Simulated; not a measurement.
# C₆H₅NO₂: a ladder of functionals and wavefunction methods, part 2 of 2

Gaussian basis; functionals in def2-TZVPP, the program's frozen cores in correlated methods. Earlier steps stand in the parts before.

## (17) ωB97M-V (range-separated)

File in.yaml:

```yaml
crystal:
  periodic: [false, false, false]
  atoms:
    - {symbol: O, position_ang: [2.706726, -1.308398, -0.615299]}
    - {symbol: N, position_ang: [1.794448, -1.451795, 0.169319]}
    - {symbol: O, position_ang: [1.750513, -2.297702, 1.035894]}
    - {symbol: C, position_ang: [0.656878, -0.531535, 0.061949]}
    - {symbol: C, position_ang: [0.681999, 0.448278, -0.914661]}
    - {symbol: C, position_ang: [-0.394763, 1.313202, -1.009607]}
    - {symbol: C, position_ang: [-1.468398, 1.188049, -0.138544]}
    - {symbol: C, position_ang: [-1.471795, 0.196963, 0.833486]}
    - {symbol: C, position_ang: [-0.401967, -0.675068, 0.940968]}
    - {symbol: H, position_ang: [1.533837, 0.517803, -1.577008]}
    - {symbol: H, position_ang: [-0.395232, 2.087808, -1.766843]}
    - {symbol: H, position_ang: [-2.308637, 1.868008, -0.217734]}
    - {symbol: H, position_ang: [-2.311201, 0.102063, 1.511580]}
    - {symbol: H, position_ang: [-0.372409, -1.457666, 1.686512]}
basis:
  gaussian: {orbitals: def2-TZVPP}
hamiltonian: {xc: {name: wB97M-V}}
output: {forces: true, orbitals: {seedname: orbitals}}
```

Command:

```console
$ dft run in.yaml --threads 2 --pin off --events-out ev --progress --plain --max-ram 32768MiB --backend cuda --devices 0, --max-vram 18GiB
```

Log, cut to the lines that bear on the results:

```text
Functional definition: wB97M-V
  name "wB97M-V"
  cite "Mardirossian & Head-Gordon, J. Chem. Phys. 144, 214110 (2016) doi:10.1063/1.4952647"
  cite "Becke, J. Chem. Phys. 107, 8554 (1997) doi:10.1063/1.475007"
  cite "Vydrov & Van Voorhis, J. Chem. Phys. 133, 244103 (2010) doi:10.1063/1.3521275"
  # Of w^i u^j: cxij and so on, Table III.
[...]
  gx(w, u) = 1 - cx + cx01*u + cx10*w
[...]
Atom 10 at    -0.395232     2.087808    -1.766843 Å, force     0.000030    -0.060666     0.058837 eV/Å
Atom 11 at    -2.308637     1.868008    -0.217734 Å, force     0.064800    -0.052563     0.005995 eV/Å
Atom 12 at    -2.311201     0.102063     1.511580 Å, force     0.065559     0.007267    -0.052810 eV/Å
Atom 13 at    -0.372409    -1.457666     1.686512 Å, force    -0.012776     0.065350    -0.055135 eV/Å
Dipole moment:    -0.723586     0.585445    -0.068260 e Å
```

Run time: 10 s. Hardware: 1 × H100 (card shared with other runs) with 2 threads of AMD EPYC 7R13, shared host; peak host memory 0.99 GiB.

With the free atoms at this level, -11817.792 eV in sum, the atomisation energy is 6526.0 kJ/mol. HOMO -10.22 eV, LUMO -0.33 eV.

## (18) B2PLYP (double hybrid)

in.yaml: that of step 17 with these lines changed.

```diff
@@ -19,3 +19,2 @@
   gaussian: {orbitals: def2-TZVPP}
-hamiltonian: {xc: {name: wB97M-V}}
-output: {forces: true, orbitals: {seedname: orbitals}}
+hamiltonian: {xc: {name: B2PLYP}}
```

Launched as before.

Log, cut to the lines that bear on the results:

```text
Functional definition: B2PLYP
  name "B2PLYP"
  cite "Grimme, J. Chem. Phys. 124, 034108 (2006) doi:10.1063/1.2148954"
  cite "Becke, Phys. Rev. A 38, 3098 (1988) doi:10.1103/PhysRevA.38.3098"
  cite "Lee, Yang & Parr, Phys. Rev. B 37, 785 (1988) doi:10.1103/PhysRevB.37.785"
[...]
2167 factors; integrals over basis functions are off by at most 9.3e-4 eV
[...]
mean field -11865.70220175 eV, -436.0565130525 hartree, gradient 3.4e-6 eV, S^2 0.000000; 0 other end points of the search recorded, 0 dependent functions left out
9 core orbitals not correlated: weight in the atoms' cores, before any rotation towards them, 1.000 or more for the frozen orbitals, at most 0.000 for the correlated occupied ones
reference -11865.70238352 eV, -436.0565197322 hartree; 23, 23 occupied and 317, 317 virtual orbitals, 2167 factors
second order -53.81783813 eV of doubles, -0.00000000 eV of singles
Total energy: -11880.23319981 eV, -436.5905173818 hartree
```

Run time: 9.5 s. Hardware: 1 × H100 (card shared with other runs) with 2 threads of AMD EPYC 7R13, shared host; peak host memory 1.6 GiB.

Atomisation energy: 6464.4 kJ/mol (free atoms -11813.235 eV, run apart).

## (19) PBE-QIDH (double hybrid)

in.yaml: that of step 18 with these lines changed.

```diff
@@ -19,2 +19,2 @@
   gaussian: {orbitals: def2-TZVPP}
-hamiltonian: {xc: {name: B2PLYP}}
+hamiltonian: {xc: {name: PBE-QIDH}}
```

Same command.

Log, cut to the lines that bear on the results:

```text
Functional definition: PBE-QIDH
  name "PBE-QIDH"
  cite "Brémond, Sancho-García, Pérez-Jiménez & Adamo, J. Chem. Phys. 141, 031101 (2014) doi:10.1063/1.4890314"
  cite "Perdew, Burke & Ernzerhof, Phys. Rev. Lett. 77, 3865 (1996) doi:10.1103/PhysRevLett.77.3865"
[...]
2167 factors; integrals over basis functions are off by at most 9.3e-4 eV
[...]
mean field -11857.18524676 eV, -435.7435207297 hartree, gradient 7.8e-6 eV, S^2 0.000000; 0 other end points of the search recorded, 0 dependent functions left out; unrestricted orbitals would lower it
9 core orbitals not correlated: weight in the atoms' cores, before any rotation towards them, 1.000 or more for the frozen orbitals, at most 0.000 for the correlated occupied ones
reference -11857.18525917 eV, -435.7435211858 hartree; 23, 23 occupied and 317, 317 virtual orbitals, 2167 factors
second order -49.77903808 eV of doubles, -0.00000000 eV of singles
Total energy: -11873.77827187 eV, -436.3533031551 hartree
```

Run time: 11 s. Hardware: 1 × H100 (card shared with other runs) with 2 threads of AMD EPYC 7R13, shared host; peak host memory 1.6 GiB.

With the free atoms at this level, -11806.316 eV in sum, the atomisation energy is 6509.1 kJ/mol.

## (20) Orbital energies across the functionals

Dipoles come from the runs that computed forces. Levels are read from the orbital files that the runs wrote:

```
  functional  HOMO (eV)  LUMO (eV)  gap (eV)  dipole (D)
 LDA (SPW92)      -6.99      -3.63      3.36            
      PBE-D4      -6.74      -3.34      3.40        4.33
   revPBE-D4      -6.65      -3.23      3.42            
     BLYP-D4      -6.64      -3.22      3.42            
   r2SCAN-D4      -7.13      -3.28      3.85        4.50
      B97M-V      -7.24      -3.17      4.06            
     PBE0-D4      -8.13      -2.47      5.65            
    B3LYP-D4      -7.90      -2.70      5.20        4.58
  r2SCANh-D4      -7.69      -2.95      4.74            
  r2SCAN0-D4      -8.27      -2.45      5.82            
    HSE06-D4      -7.73      -2.85      4.88            
    BHLYP-D4      -8.94      -1.47      7.47            
CAM-B3LYP-D4      -9.35      -1.40      7.95            
     LC-ωPBE     -10.66      -0.32     10.34            
     ωB97X-V     -10.29      -0.32      9.97            
     ωB97M-V     -10.22      -0.33      9.88        4.48
```

## (21) CCSD(T) in def2-SVP

in.yaml: that of step 19 with these lines changed.

```diff
@@ -18,3 +18,3 @@
 basis:
-  gaussian: {orbitals: def2-TZVPP}
-hamiltonian: {xc: {name: PBE-QIDH}}
+  gaussian: {orbitals: def2-SVP}
+correlation: {method: ccsd_t}
```

The command is unchanged.

Log, cut to the lines that bear on the results:

```text
Functional definition: HF
  name "HF"
  cite "Fock, Z. Phys. 61, 126 (1930) doi:10.1007/BF01340294"
  parent pbe
[...]
1532 factors; integrals over basis functions are off by at most 1.3e-3 eV
[...]
mean field -11805.38265555 eV, -433.8398106156 hartree, gradient 1.7e-6 eV, S^2 0.000000; 0 other end points of the search recorded, 0 dependent functions left out; unrestricted orbitals would lower it
[...]
reference -11805.38265555 eV, -433.8398106156 hartree; 23, 23 occupied and 119, 119 virtual orbitals, 1532 factors
second order -35.85543033 eV of doubles, -0.00000000 eV of singles
cycle   1  -35.14521386 eV  change    7.1e-1 eV  update   1.7e-1
[...]
cycle  10  -36.55774839 eV  change   -5.3e-5 eV  update   3.2e-5
perturbative correction -1.62899659 eV, -0.0598645205 hartree
Total energy: -11843.56940053 eV, -435.2431476097 hartree
```

It took 18 s on 1 × H100 (card shared with other runs) with 2 threads of AMD EPYC 7R13, shared host; peak host memory 0.84 GiB.

## (22) CCSD(T) in def2-TZVPP

in.yaml: that of step 21 with these lines changed.

```diff
@@ -18,3 +18,4 @@
 basis:
-  gaussian: {orbitals: def2-SVP}
+  gaussian: {orbitals: def2-TZVPP}
 correlation: {method: ccsd_t}
+output: {orbitals: {seedname: orbitals}}
```

Same command.

Log, cut to the lines that bear on the results:

```text
Functional definition: HF
  name "HF"
  cite "Fock, Z. Phys. 61, 126 (1930) doi:10.1007/BF01340294"
  parent pbe
[...]
2167 factors; integrals over basis functions are off by at most 9.3e-4 eV
[...]
mean field -11819.09547705 eV, -434.3437475111 hartree, gradient 1.8e-6 eV, S^2 0.000000; 0 other end points of the search recorded, 0 dependent functions left out; unrestricted orbitals would lower it
[...]
reference -11819.09547705 eV, -434.3437475111 hartree; 23, 23 occupied and 317, 317 virtual orbitals, 2167 factors
second order -43.92967329 eV of doubles, -0.00000000 eV of singles
cycle   1  -42.40414016 eV  change     1.5e0 eV  update   1.8e-1
[...]
cycle  12  -44.01313504 eV  change   -2.1e-5 eV  update   6.3e-6
perturbative correction -2.38756810 eV, -0.0877415094 hartree
Total energy: -11865.49618020 eV, -436.0489419001 hartree
```

Wall time 19 s (1 × H100 (card shared with other runs) with 2 threads of AMD EPYC 7R13, shared host); peak host memory 1.4 GiB.

## (23) MP2 in def2-QZVPP

in.yaml: that of step 22 with these lines changed.

```diff
@@ -18,4 +18,3 @@
 basis:
-  gaussian: {orbitals: def2-TZVPP}
-correlation: {method: ccsd_t}
-output: {orbitals: {seedname: orbitals}}
+  gaussian: {orbitals: "def2-QZVPP.json"}
+correlation: {method: mp2}
```

Same command.

Log, cut to the lines that bear on the results:

```text
Functional definition: HF
  name "HF"
  cite "Fock, Z. Phys. 61, 126 (1930) doi:10.1007/BF01340294"
  parent pbe
[...]
4086 factors; integrals over basis functions are off by at most 9.2e-4 eV
[...]
mean field -11819.60378930 eV, -434.3624276416 hartree, gradient 1.5e-6 eV, S^2 0.000000; 0 other end points of the search recorded, 0 dependent functions left out; unrestricted orbitals would lower it
[...]
9 core orbitals not correlated: weight in the atoms' cores, before any rotation towards them, 1.000 or more for the frozen orbitals, at most 0.000 for the correlated occupied ones
reference -11819.60378930 eV, -434.3624276416 hartree; 23, 23 occupied and 631, 631 virtual orbitals, 4086 factors
second order -46.95009890 eV of doubles, -0.00000000 eV of singles
Total energy: -11866.55388820 eV, -436.0878119524 hartree
```

Run time: 19 s. Hardware: 1 × H100 (card shared with other runs) with 2 threads of AMD EPYC 7R13, shared host; peak host memory 1.3 GiB.

The pieces so far (eV):

```
     basis           HF  MP2 correlation  CCSD correlation      (T)              total
  def2-SVP  -11805.3827         -35.8554          -36.5577  -1.6290        -11843.5694
def2-TZVPP  -11819.0955         -43.9297          -44.0131  -2.3876        -11865.4962
def2-QZVPP  -11819.6038         -46.9501                             -11866.5539 (MP2)
```

The report of the def2-TZVPP run gives T1 = 0.0156.

## (24) From triple and quadruple zeta to the limit

This step is arithmetic on the last runs, with X = 3 and 4: exp(−7.88√X) for Hartree-Fock, X^−2.97 for correlation; only MP2 was run in the larger set, so CCSD(T) minus MP2 is added from the smaller one.

```
  level  energy at the limit (eV)
     HF               -11819.6738
    MP2               -11868.8613
   CCSD               -11868.9447
CCSD(T)               -11871.3323
```

## (25) RPA on PBE orbitals

in.yaml: that of step 23 with these lines changed.

```diff
@@ -18,3 +18,4 @@
 basis:
-  gaussian: {orbitals: "def2-QZVPP.json"}
-correlation: {method: mp2}
+  gaussian: {orbitals: def2-TZVPP}
+hamiltonian: {xc: pbe}
+correlation: {method: rpa}
```

The command is unchanged.

Log, cut to the lines that bear on the results:

```text
Functional definition: PBE
  name "PBE"
  cite "Perdew, Burke & Ernzerhof, Phys. Rev. Lett. 77, 3865 (1996) doi:10.1103/PhysRevLett.77.3865"
  parent pbe
[...]
2167 factors; integrals over basis functions are off by at most 9.3e-4 eV
[...]
mean field -11875.94640461 eV, -436.4329805637 hartree, gradient 9.4e-6 eV, S^2 0.000000; 0 other end points of the search recorded, 0 dependent functions left out
9 core orbitals not correlated: weight in the atoms' cores, before any rotation towards them, 1.000 or more for the frozen orbitals, at most 0.000 for the correlated occupied ones
reference -11816.56497645 eV, -434.2507533289 hartree; 23, 23 occupied and 317, 317 virtual orbitals, 2167 factors
Total energy: -11883.84002414 eV, -436.7230657311 hartree
```

It took 6 s on 1 × H100 (card shared with other runs) with 2 threads of AMD EPYC 7R13, shared host; peak host memory 1.7 GiB.

RPA correlation: -67.275 eV. No RPA run of the hydrogen atom was made, so RPA has no atomisation energy below.

## (26) All levels against the reference

Atomisation energy = energies of 2 O, 1 N, 6 C, 5 H (separate runs, same level) minus the molecule's; electronic only, no spin-orbit term.

Differences are taken before rounding.

```
            method             rung  atoms, summed (eV)  atomisation energy (kJ/mol)  from CCSD(T)/CBS (kJ/mol)   time
       LDA (SPW92)              LDA          -11710.741                       7795.6                    +1319.6    6 s
            PBE-D4              GGA          -11804.990                       6884.7                     +408.7    9 s
         revPBE-D4              GGA          -11818.566                       6669.3                     +193.3    7 s
           BLYP-D4              GGA          -11818.634                       6615.7                     +139.7  6.5 s
         r2SCAN-D4         meta-GGA          -11815.059                       6587.5                     +111.5   11 s
            B97M-V         meta-GGA          -11820.536                       6549.9                      +73.9  8.5 s
           PBE0-D4           hybrid          -11807.522                       6634.6                     +158.6    8 s
          B3LYP-D4           hybrid          -11822.372                       6531.4                      +55.3   13 s
        r2SCANh-D4           hybrid          -11815.079                       6508.1                      +32.1   11 s
        r2SCAN0-D4           hybrid          -11815.126                       6393.0                      -83.0   11 s
          HSE06-D4           hybrid          -11806.832                       6642.1                     +166.1   12 s
          BHLYP-D4           hybrid          -11818.566                       6186.4                     -289.6    8 s
      CAM-B3LYP-D4  range-separated          -11816.417                       6540.0                      +64.0   10 s
           LC-ωPBE  range-separated          -11813.268                       6540.6                      +64.6    7 s
           ωB97X-V  range-separated          -11818.045                       6521.0                      +45.0  7.5 s
           ωB97M-V  range-separated          -11817.792                       6526.0                      +50.0   10 s
            B2PLYP    double hybrid          -11813.235                       6464.4                      -11.6  9.5 s
          PBE-QIDH    double hybrid          -11806.316                       6509.1                      +33.1   11 s
     HF/def2-TZVPP     wavefunction          -11774.038                       4347.4                    -2128.6       
    MP2/def2-TZVPP     wavefunction          -11795.123                       6551.5                      +75.5       
   CCSD/def2-TZVPP     wavefunction          -11799.796                       6108.7                     -367.3       
  CCSD(T)/def2-SVP     wavefunction          -11779.414                       6190.0                     -286.0   18 s
CCSD(T)/def2-TZVPP     wavefunction          -11800.344                       6286.2                     -189.8   19 s
           MP2/CBS     wavefunction          -11798.992                       6741.4                     +265.4       
       CCSD(T)/CBS     wavefunction          -11804.213                       6476.0                          0   37 s
```

Among the levels timed on like hardware and quicker than the yardstick, those that no quicker one beats, quickest first: LDA (SPW92) (6 s, +1319.6 kJ/mol); BLYP-D4 (6.5 s, +139.7 kJ/mol); LC-ωPBE (7 s, +64.6 kJ/mol); ωB97X-V (7.5 s, +45.0 kJ/mol); B2PLYP (9.5 s, -11.6 kJ/mol). Runs this short are mostly start-up, so their order is noise.

LDA (SPW92), LC-ωPBE, B2PLYP, PBE-QIDH carry no dispersion term (for B3LYP, D4 adds 61.4 kJ/mol).

Times are those of the molecule's run; HF, MP2 and CCSD come out of the CCSD(T) runs, and the limit's time is the sum of the runs that it needs.

## (27) What came out

This closing draws on all 2 parts.

| quantity | value |
| --- | --- |
| atomisation energy, CCSD(T)/CBS | 6476.0 kJ/mol |
| functionals within 32.4 kJ/mol (0.5 %) | r2SCANh-D4, B2PLYP |
| farthest beyond LDA | PBE-D4 (+408.7 kJ/mol) |
| mean size of error, GGA | 247.2 kJ/mol |
| mean size of error, meta-GGA | 92.7 kJ/mol |
| mean size of error, hybrid | 130.8 kJ/mol |
| mean size of error, range-separated | 55.9 kJ/mol |
| mean size of error, double hybrid | 22.4 kJ/mol |
| gap, smallest and largest | 3.36 eV (LDA (SPW92)), 10.34 eV (LC-ωPBE) |
| T1 diagnostic | 0.0156 |
| triples share of the correlation energy | 5.1 % |

**Reading.** LDA overbinds by 1319.6 kJ/mol (20 %). PBE-D4 misses by +408.7 kJ/mol. Double hybrids carry the basis error of their MP2 part in triple zeta, and no dispersion term here, so their miss is partly the set-up's. By mean error the best rung here is double hybrid (22.4 kJ/mol) and the worst beyond LDA is GGA (247.2 kJ/mol). Misses under about 32.4 kJ/mol are within the doubt on the reference itself, which lacks core-valence correlation, relativity and higher excitations. Hartree-Fock recovers 67 % of the binding; the rest is correlation. CCSD(T) in def2-SVP is off by -286.0 kJ/mol, so the small basis spoils what the method gains. Orbital gaps span 3.4 to 10.3 eV; exact exchange widens them. The restricted reference is unstable towards a spin-broken one.

For cost: B2PLYP gets within 11.6 kJ/mol in 9.5 s, where CCSD(T)/CBS took 37 s.
